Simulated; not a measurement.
# Cu2Sb (P4/nmm): frozen displacement of one atom from a Python script

Aim: a frozen displacement of one atom, for Cu2Sb (P4/nmm), run from a script.

All numbers are computed with the Python package of the program. Level of theory: DFT r2SCAN, plane waves, PAW.

## 1. Starting point

It takes space group P4/nmm (No. 129, tetragonal). The conventional cell has a = 4.001 Å, b = 4.001 Å, c = 6.104 Å, α = 90.00°, β = 90.00°, γ = 90.00°. Cu (site symmetry -4m2) has 8 Cu at 2.59 to 2.83 Å and 4 Sb at 2.71 Å as nearest neighbours. Around Cu (site symmetry 4mm) lie 4 Cu at 2.59 Å and 5 Sb at 2.62 to 2.83 Å. Around Sb (site symmetry 4mm) lie 9 Cu at 2.62 to 2.83 Å.

The script holds or builds the structure itself.

## 2. The code

Input file push_cu2sb.py:

```python
"""Frozen displacement of one atom in Cu2Sb."""

import argparse
import warnings

import dft as az
from ase import Atoms
import numpy as np

parser = argparse.ArgumentParser(description="Frozen displacement of one atom in Cu2Sb.")
parser.add_argument("--functional", default="r2scan", help="exchange-correlation functional")
parser.add_argument("--cutoff-ev", type=float, required=True, help="plane-wave cutoff (eV)")
parser.add_argument("--k-density", type=float, required=True, help="k-point sampling")
parser.add_argument("--filling", default="cold", help="how the bands are filled")
args = parser.parse_args()

warnings.simplefilter("ignore", az.DeckWarning)

atoms = Atoms(
    ["Cu", "Cu", "Cu", "Cu", "Sb", "Sb"],
    scaled_positions=[
        (0.0, 0.0, 0.0),
        (0.5, 0.5, 0.0),
        (0.5, 0.0, 0.27),
        (0.0, 0.5, 0.73),
        (0.5, 0.0, 0.7),
        (0.0, 0.5, 0.3),
    ],
    cell=[
        (4.0006, 0.0, 0.0),
        (0.0, 4.0006, 0.0),
        (0.0, 0.0, 6.1043),
    ],
    pbc=True,
)
system = az.Crystal.from_ase(atoms)

inverse = np.linalg.inv(np.array(system.lattice.vectors))
home = np.array(system.sites[3].position)
values = np.linspace(-0.02, 0.02, 5)
energies, pulls = [], []
for shift in values:
    moved = system.move(3, to=home + shift * inverse[1])
    calc = (
        moved.calculation()
        .functional(args.functional)
        .basis(args.cutoff_ev)
        .kpoints(density=args.k_density)
        .occupations(args.filling, width=50 * az.meV)
        .forces()
    )
    r = calc.run(threads=1).report
    energies.append(r["free_energy_ev"])
    pulls.append(r["forces_ev_ang"][3][1])

# the force is minus the slope of the free energy
print("shift (A)   dE (eV)   force along y (eV/A)")
for shift, e, f in zip(values, energies, pulls):
    print(f"{shift:8.3f} {e - energies[2]:10.5f} {f:12.4f}")
print(f"stiffness from energies {2 * np.polyfit(values, energies, 2)[0]:.3f}, from forces {-np.polyfit(values, pulls, 1)[0]:.3f} eV/A^2")
```

## 3. What the engine is handed

The package turns the script's settings into the engine's input (first run):

```yaml
crystal:
  lattice:
    - [4.0006, 0.0, 0.0]
    - [0.0, 4.0006, 0.0]
    - [0.0, 0.0, 6.1043]
  atoms:
    - { symbol: Cu, position: [0.0, 0.0, 0.0] }
    - { symbol: Cu, position: [0.5, 0.5, 0.0] }
    - { symbol: Cu, position: [0.5, 0.0, 0.27] }
    - { symbol: Cu, position: [0.0, 0.49500074988751686, 0.73] }
    - { symbol: Sb, position: [0.5, 0.0, 0.7] }
    - { symbol: Sb, position: [0.0, 0.5, 0.3] }
basis:
  ecutwfc: 550.0
kpoints:
  mp_grid:
    kspacing: 0.3225806451612903
hamiltonian:
  xc: r2scan
scf:
  occupations:
    method: cold
    width: 0.05
output:
  forces: true
```

## 4. Running it

On the command line:

```console
$ python push_cu2sb.py --cutoff-ev 550.0 --k-density 3.1
```

The log of the run:

```text
shift (A)   dE (eV)   force along y (eV/A)
  -0.020    0.00051       0.0506
  -0.010    0.00013       0.0253
   0.000    0.00000       0.0000
   0.010    0.00013      -0.0253
   0.020    0.00051      -0.0506
stiffness from energies 2.531, from forces 2.532 eV/A^2
```

It took 4.8 min on 1 thread of Arm Neoverse V2, shared host; peak memory 0.73 GiB.

## 5. What changed from run to run

The engine's inputs for some of the other runs:

Run 2, against run 1:

```diff
@@ -10 +10 @@
-    - { symbol: Cu, position: [0.0, 0.49500074988751686, 0.73] }
+    - { symbol: Cu, position: [0.0, 0.4975003749437584, 0.73] }
```

Run 4, against run 1:

```diff
@@ -10 +10 @@
-    - { symbol: Cu, position: [0.0, 0.49500074988751686, 0.73] }
+    - { symbol: Cu, position: [0.0, 0.5024996250562416, 0.73] }
```

Run 5, against run 1:

```diff
@@ -10 +10 @@
-    - { symbol: Cu, position: [0.0, 0.49500074988751686, 0.73] }
+    - { symbol: Cu, position: [0.0, 0.5049992501124831, 0.73] }
```

## 6. What each run gave

The 5 runs, in the order started:

| run | shift of atom 4 from run 1 (Å) | energy from run 3 (meV/atom) | SCF cycles | CPU time (s) |
| --- | --- | --- | --- | --- |
| 1 | 0.000 | 0.08 | 13 | 70 |
| 2 | 0.010 | 0.02 | 12 | 64 |
| 3 | 0.020 | 0.00 | 11 | 19 |
| 4 | 0.030 | 0.02 | 12 | 64 |
| 5 | 0.040 | 0.08 | 13 | 71 |

## 7. Outcome

| quantity | value |
| --- | --- |
| runs compared | 5 |
| range of energy | 0.08 meV/atom |
| lowest point, shift of atom 4 from run 1 (Å) | 0.020 |

**Reading.** The curvature of the energy gives 2.531 eV/Å² and the slope of the force 2.532 eV/Å², a positive curvature. Reading the output:
- For a metal this k-point mesh is coarse: on a finer one energies can move by several to tens of meV an atom and pressures by half a GPa or more, differences at one mesh by less.
- In a metal a curvature from energy changes of a few meV or less hangs on mesh and smearing, in size and even in sign.
- All periodic images of the atom move with it, so the curvature is one diagonal element of the zone-centre force constants and no normal mode; a positive value doesn't exclude soft modes in which several atoms move.
